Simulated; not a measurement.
# BGeC (quartet): correlated methods under varied settings at a displaced geometry (v1), part 2 of 2

Gaussian basis; the settings change from run to run. Earlier steps stand in the parts before.

**7. BCCD/cc-pVDZ**

Contents of in.yaml:

```yaml
crystal:
  periodic: [false, false, false]
  atoms:
    - {symbol: B, position_ang: [-0.005296, -0.935651, 1.593529]}
    - {symbol: Ge, position_ang: [-0.006129, 0.255740, 0.032529]}
    - {symbol: C, position_ang: [0.041835, -0.704507, -1.631089]}
basis:
  gaussian: {orbitals: cc-pVDZ}
magnetization: {spin_polarized: false, initial_magnetization: 3}
hamiltonian: {xc: {name: PBE}}
correlation: {method: bccd, electrons: outside_noble_gas}
```

The run is started by

```bash
$ dft run in.yaml --threads 1 --pin off --events-out ev --progress --plain --max-ram 2393MiB
```

The log of the run:

```text
Functional definition: PBE
  name "PBE"
  cite "Perdew, Burke & Ernzerhof, Phys. Rev. Lett. 77, 3865 (1996) doi:10.1103/PhysRevLett.77.3865"
  parent pbe
  parameter kappa = 0.804
  parameter beta = 0.06672455060314922
  exchange = pbe_x(kappa = kappa, mu = beta*pi^2/3)
  correlation = pbe_c(beta = beta)
595 factors; integrals over basis functions are off by at most 7.0e-4 eV
mean field evaluation 1: about -58204.5277 eV, gradient 3.7e1 eV
mean field evaluation 2: about -58204.5241 eV, gradient 3.7e1 eV
mean field evaluation 4: about -58201.1944 eV, gradient 3.3e1 eV
mean field evaluation 8: about -58209.9280 eV, gradient 3.6e-1 eV
mean field evaluation 16: about -58209.4367 eV, gradient 4.6e0 eV
mean field evaluation 32: about -58209.3696 eV, gradient 4.7e-1 eV
mean field evaluation 64: about -58209.9295 eV, gradient 2.4e-1 eV
mean field evaluation 96: about -58209.3901 eV, gradient 7.8e-1 eV
mean field evaluation 128: about -58205.8845 eV, gradient 1.3e1 eV
mean field evaluation 160: about -58209.4980 eV, gradient 1.5e0 eV
mean field -58209.93147936 eV, -2139.1755257579 hartree, gradient 1.2e-6 eV, S^2 3.750000; 10 other end points of the search recorded, 0 dependent functions left out
mean field evaluation 192: about -58167.1338 eV, gradient 2.9e-4 eV
unrestricted determinant -58167.14200628 eV, -2137.6030416258 hartree, S^2 5.0508
16 core orbitals not correlated: weight in the atoms' cores, before any rotation towards them, 0.998 or more for the frozen orbitals, at most 0.001 for the correlated occupied ones
reference -58164.38717586 eV, -2137.5018034752 hartree; 7, 4 occupied and 32, 35 virtual orbitals, 595 factors
second order -7.71775577 eV of doubles, -0.89125872 eV of singles
cycle   1  -7.36002709 eV  change     1.3e0 eV  update   2.4e-1
cycle   2  -8.12190517 eV  change   -7.6e-1 eV  update   1.7e-1
cycle   3  -8.22724239 eV  change   -1.1e-1 eV  update   3.8e-2
cycle   4  -8.30516652 eV  change   -7.8e-2 eV  update   2.2e-2
cycle   5  -8.32651612 eV  change   -2.1e-2 eV  update   1.3e-2
cycle   6  -8.33579393 eV  change   -9.3e-3 eV  update   8.8e-3
cycle   7  -8.33632143 eV  change   -5.3e-4 eV  update   5.8e-3
cycle   8  -8.33875768 eV  change   -2.4e-3 eV  update   4.2e-3
cycle   9  -8.34213164 eV  change   -3.4e-3 eV  update   3.3e-3
cycle  10  -8.34308473 eV  change   -9.5e-4 eV  update   2.6e-3
cycle  11  -8.34280978 eV  change    2.7e-4 eV  update   2.0e-3
cycle  12  -8.34432705 eV  change   -1.5e-3 eV  update   1.5e-3
cycle  13  -8.34160958 eV  change    2.7e-3 eV  update   1.2e-3
cycle  14  -8.34318105 eV  change   -1.6e-3 eV  update   9.0e-4
cycle  15  -8.34234061 eV  change    8.4e-4 eV  update   7.8e-4
cycle  16  -8.34284429 eV  change   -5.0e-4 eV  update   5.8e-4
cycle  17  -8.34260518 eV  change    2.4e-4 eV  update   4.7e-4
cycle  18  -8.34258745 eV  change    1.8e-5 eV  update   3.2e-4
cycle  19  -8.34236863 eV  change    2.2e-4 eV  update   2.3e-4
cycle  20  -8.34248345 eV  change   -1.1e-4 eV  update   1.3e-4
cycle  21  -8.34254008 eV  change   -5.7e-5 eV  update   9.0e-5
cycle  22  -8.34255620 eV  change   -1.6e-5 eV  update   6.0e-5
cycle  23  -8.34258971 eV  change   -3.4e-5 eV  update   4.4e-5
cycle  24  -8.34258239 eV  change    7.3e-6 eV  update   3.1e-5
cycle  25  -8.34258884 eV  change   -6.5e-6 eV  update   2.2e-5
cycle  26  -8.34258917 eV  change   -3.3e-7 eV  update   1.5e-5
cycle  27  -8.34259256 eV  change   -3.4e-6 eV  update   1.1e-5
WARN: the results are in doubt because among natural orbitals full CI differs from the method by -0.230 eV
Total energy: -58172.72976842 eV, -2137.8083880969 hartree
In doubt: among natural orbitals full CI differs from the method by -0.230 eV
```

It took 22 s on 1 thread of Arm Neoverse V1, shared host.

From the report: correlation -8.3426 eV; largest double amplitude 0.08. Mind the lines of doubt at the end of the log.

**8. CCSD(T)/cc-pVDZ**

Contents of in.yaml:

```yaml
crystal:
  periodic: [false, false, false]
  atoms:
    - {symbol: B, position_ang: [-0.005296, -0.935651, 1.593529]}
    - {symbol: Ge, position_ang: [-0.006129, 0.255740, 0.032529]}
    - {symbol: C, position_ang: [0.041835, -0.704507, -1.631089]}
basis:
  gaussian: {orbitals: cc-pVDZ}
magnetization: {spin_polarized: true, initial_magnetization: 3}
hamiltonian: {xc: {name: PBE0}}
correlation: {method: ccsd_t, electrons: valence}
scf: {omitted_lower_state_checks: [cluster_reference]}
```

Launched as before.

The log of the run:

```text
Functional definition: PBE0
  name "PBE0"
  cite "Adamo & Barone, J. Chem. Phys. 110, 6158 (1999) doi:10.1063/1.478522"
  cite "Perdew, Burke & Ernzerhof, Phys. Rev. Lett. 77, 3865 (1996) doi:10.1103/PhysRevLett.77.3865"
  parent pbe
  parameter a = 0.25
  parameter kappa = 0.804
  parameter beta = 0.06672455060314922
  exchange = (1 - a)*pbe_x(kappa = kappa, mu = beta*pi^2/3) + a*exact_x
  correlation = pbe_c(beta = beta)
these checks for a lower state are left out or cut short: cluster_reference
595 factors; integrals over basis functions are off by at most 7.0e-4 eV
mean field evaluation 1: about -58207.8852 eV, gradient 2.1e1 eV
mean field evaluation 2: about -58207.9134 eV, gradient 2.1e1 eV
mean field evaluation 4: about -58210.6259 eV, gradient 7.9e0 eV
mean field evaluation 8: about -58211.3003 eV, gradient 3.7e-1 eV
mean field evaluation 16: about -58211.3171 eV, gradient 7.9e-2 eV
mean field evaluation 32: about -58211.3196 eV, gradient 1.2e-5 eV
mean field evaluation 64: about -58199.6192 eV, gradient 2.0e1 eV
mean field evaluation 96: about -58210.8778 eV, gradient 9.3e-1 eV
mean field -58211.31961561 eV, -2139.2265388242 hartree, gradient 1.8e-6 eV, S^2 3.883976; 8 other end points of the search recorded, 0 dependent functions left out
11 core orbitals not correlated: weight in the atoms' cores, before any rotation towards them, 1.000 or more for the frozen orbitals, at most 0.000 for the correlated occupied ones
reference -58165.71963350 eV, -2137.5507703902 hartree; 12, 9 occupied and 32, 35 virtual orbitals, 595 factors
second order -7.04726412 eV of doubles, -0.50093649 eV of singles
cycle   1  -7.14267240 eV  change    4.1e-1 eV  update   1.7e-1
cycle   2  -7.63143791 eV  change   -4.9e-1 eV  update   8.4e-2
cycle   3  -7.76901119 eV  change   -1.4e-1 eV  update   2.8e-2
cycle   4  -7.79117751 eV  change   -2.2e-2 eV  update   1.5e-2
cycle   5  -7.79870373 eV  change   -7.5e-3 eV  update   1.1e-2
cycle   6  -7.80062198 eV  change   -1.9e-3 eV  update   6.6e-3
cycle   7  -7.80052677 eV  change    9.5e-5 eV  update   3.9e-3
cycle   8  -7.80184836 eV  change   -1.3e-3 eV  update   2.3e-3
cycle   9  -7.80320036 eV  change   -1.4e-3 eV  update   1.5e-3
cycle  10  -7.80252512 eV  change    6.8e-4 eV  update   9.3e-4
cycle  11  -7.80296665 eV  change   -4.4e-4 eV  update   5.9e-4
cycle  12  -7.80259664 eV  change    3.7e-4 eV  update   3.8e-4
cycle  13  -7.80294540 eV  change   -3.5e-4 eV  update   2.3e-4
cycle  14  -7.80289472 eV  change    5.1e-5 eV  update   1.7e-4
cycle  15  -7.80284338 eV  change    5.1e-5 eV  update   9.7e-5
cycle  16  -7.80282259 eV  change    2.1e-5 eV  update   6.6e-5
cycle  17  -7.80278729 eV  change    3.5e-5 eV  update   4.4e-5
cycle  18  -7.80278406 eV  change    3.2e-6 eV  update   2.9e-5
cycle  19  -7.80277758 eV  change    6.5e-6 eV  update   2.0e-5
perturbative correction -0.58820583 eV, -0.0216161656 hartree
WARN: the results are in doubt because among natural orbitals full CI differs from the method by -0.106 eV
Total energy: -58174.11061691 eV, -2137.8591333431 hartree
In doubt: among natural orbitals full CI differs from the method by -0.106 eV
Checks for a lower state left out: cluster_reference
```

It took 14 s on 1 thread of Arm Neoverse V1, shared host.

From the report: ⟨S²⟩ of the determinant 3.884 (pure quartet: 3.75); correlation -8.3910 eV; T1 0.014; largest double amplitude 0.09. The orbitals are Kohn-Sham ones, so correlation energy and T1 don't compare with those on Hartree-Fock orbitals. Mind the lines of doubt at the end of the log.

**9. MP2 on ROHF/def2-SVP**

Contents of in.yaml:

```yaml
crystal:
  periodic: [false, false, false]
  atoms:
    - {symbol: B, position_ang: [-0.005296, -0.935651, 1.593529]}
    - {symbol: Ge, position_ang: [-0.006129, 0.255740, 0.032529]}
    - {symbol: C, position_ang: [0.041835, -0.704507, -1.631089]}
basis:
  gaussian: {orbitals: def2-SVP, point_charges: [{charge: -0.50, position_ang: [2.744, 0.558, 0.700]}]}
magnetization: {spin_polarized: false, initial_magnetization: 3}
correlation: {method: mp2, electrons: valence}
output: {forces: true}
```

The command is unchanged.

The log of the run:

```text
Functional definition: HF
  name "HF"
  cite "Fock, Z. Phys. 61, 126 (1930) doi:10.1007/BF01340294"
  parent pbe
  exchange = exact_x
  correlation = 0
601 factors; integrals over basis functions are off by at most 7.1e-4 eV
mean field evaluation 1: about -58155.2732 eV, gradient 1.6e1 eV
mean field evaluation 2: about -58155.2875 eV, gradient 1.6e1 eV
mean field evaluation 4: about -58157.3366 eV, gradient 3.9e0 eV
mean field evaluation 8: about -58158.6769 eV, gradient 1.5e0 eV
mean field evaluation 16: about -58158.7752 eV, gradient 2.6e-2 eV
mean field evaluation 32: about -58158.7723 eV, gradient 2.4e-1 eV
mean field evaluation 64: about -58158.0994 eV, gradient 1.4e0 eV
mean field evaluation 96: about -58155.3110 eV, gradient 1.6e1 eV
mean field evaluation 128: about -58152.9382 eV, gradient 2.7e1 eV
mean field evaluation 160: about -58158.7753 eV, gradient 6.8e-4 eV
mean field -58158.77525446 eV, -2137.2955691675 hartree, gradient 3.6e-6 eV, S^2 3.750000; 13 other end points of the search recorded, 0 dependent functions left out
mean field evaluation 192: about -58158.9299 eV, gradient 2.6e-1 eV
unrestricted determinant -58159.15925423 eV, -2137.3096808990 hartree, S^2 4.3752
11 core orbitals not correlated: weight in the atoms' cores, before any rotation towards them, 1.000 or more for the frozen orbitals, at most 0.000 for the correlated occupied ones
reference -58158.77525446 eV, -2137.2955691675 hartree; 12, 9 occupied and 37, 40 virtual orbitals, 601 factors
second order -8.74937587 eV of doubles, -0.09180794 eV of singles
the calculation of the forces begins
Total energy: -58167.61643826 eV, -2137.6204766797 hartree
Atom 0 at    -0.005296    -0.935651     1.593529 Å, force    -0.075262     0.095067    -0.193599 eV/Å
Atom 1 at    -0.006129     0.255740     0.032529 Å, force     0.527105    -0.388623    -0.241519 eV/Å
Atom 2 at     0.041835    -0.704507    -1.631089 Å, force    -0.033331     0.300582     0.569117 eV/Å
Dipole moment:     0.245074     0.282707     0.450568 e Å
```

Run time: 7.5 s. Hardware: 1 thread of Arm Neoverse V1, shared host.

**10. MP2 on ROHF/cc-pVDZ**

in.yaml: that of step 9 with these lines changed.

```diff
@@ -7,5 +7,4 @@
 basis:
-  gaussian: {orbitals: def2-SVP, point_charges: [{charge: -0.50, position_ang: [2.744, 0.558, 0.700]}]}
+  gaussian: {orbitals: cc-pVDZ}
 magnetization: {spin_polarized: false, initial_magnetization: 3}
 correlation: {method: mp2, electrons: valence}
-output: {forces: true}
```

Launched as before.

The log of the run:

```text
Functional definition: HF
  name "HF"
  cite "Fock, Z. Phys. 61, 126 (1930) doi:10.1007/BF01340294"
  parent pbe
  exchange = exact_x
  correlation = 0
595 factors; integrals over basis functions are off by at most 7.0e-4 eV
mean field evaluation 1: about -58162.8995 eV, gradient 1.1e1 eV
mean field evaluation 2: about -58162.9043 eV, gradient 1.1e1 eV
mean field evaluation 4: about -58164.1591 eV, gradient 2.7e0 eV
mean field evaluation 8: about -58164.8312 eV, gradient 1.6e0 eV
mean field evaluation 16: about -58165.0003 eV, gradient 1.4e-1 eV
mean field evaluation 32: about -58164.4141 eV, gradient 3.8e0 eV
mean field evaluation 64: about -58165.4613 eV, gradient 1.4e-6 eV
mean field evaluation 96: about -58165.7118 eV, gradient 4.4e-1 eV
mean field evaluation 128: about -58166.3955 eV, gradient 4.5e-1 eV
mean field evaluation 160: about -58166.3834 eV, gradient 4.3e-1 eV
mean field evaluation 192: about -58163.6530 eV, gradient 3.5e0 eV
mean field evaluation 224: about -58165.0006 eV, gradient 5.1e-2 eV
mean field evaluation 256: about -58166.3615 eV, gradient 8.1e-1 eV
mean field -58166.40048200 eV, -2137.5757911110 hartree, gradient 2.2e-6 eV, S^2 3.750000; 20 other end points of the search recorded, 0 dependent functions left out
mean field evaluation 288: about -58167.1278 eV, gradient 2.7e-2 eV
unrestricted determinant -58167.14200628 eV, -2137.6030416258 hartree, S^2 5.0508
11 core orbitals not correlated: weight in the atoms' cores, before any rotation towards them, 1.000 or more for the frozen orbitals, at most 0.000 for the correlated occupied ones
reference -58166.40048200 eV, -2137.5757911110 hartree; 12, 9 occupied and 32, 35 virtual orbitals, 595 factors
second order -5.69443792 eV of doubles, -0.09819243 eV of singles
Total energy: -58172.19311235 eV, -2137.7886663500 hartree
```

Wall time 11 s (1 thread of Arm Neoverse V1, shared host).

**11. The runs in one table**

 † marks a result that the program doubts.

| level | correlated | functions | energy (eV) | time |
| --- | --- | --- | --- | --- |
| HF (ROHF)/def2-SVP |  | 60 | -58158.3498 | 8 s |
| HF (ROHF)/cc-pVDZ (relativity set) |  | 55 | -58631.8605 | 1.6 s |
| CISD/STO-3G | all | 28 | -57504.7033 | 10 s |
| NEVPT2(3,4)/cc-pVDZ † | outside noble gas | 55 | -58171.6364 | 29 s |
| HF (UHF)/cc-pVDZ |  | 55 | -58167.1423 | 9 s |
| BCCD/cc-pVDZ (on PBE orbitals) † | outside noble gas | 55 | -58172.7298 | 22 s |
| CCSD(T)/cc-pVDZ (on PBE0 orbitals) † | valence | 55 | -58174.1106 | 14 s |
| MP2 on ROHF/def2-SVP (beside a point charge) | valence | 60 | -58167.6164 | 7.5 s |
| MP2 on ROHF/cc-pVDZ | valence | 55 | -58172.1931 | 11 s |

**12. What came out**

This closing draws on all 2 parts.

| quantity | value |
| --- | --- |
| runs | 9 |
| quickest | HF (ROHF)/cc-pVDZ (relativity set), 1.6 s |
| slowest | NEVPT2(3,4)/cc-pVDZ †, 29 s |

**Reading.** Total energies in different bases, with other cores or another treatment of relativity can't be set against each other. «valence» and «outside noble gas» are the program's key words; the logs give how many orbitals each freezes, and for Ga to Kr the 3d shell needn't follow the word's plain sense. NEVPT2(3,4)/cc-pVDZ † took 18 times as long as HF (ROHF)/cc-pVDZ (relativity set); the jobs differ in more than the method.
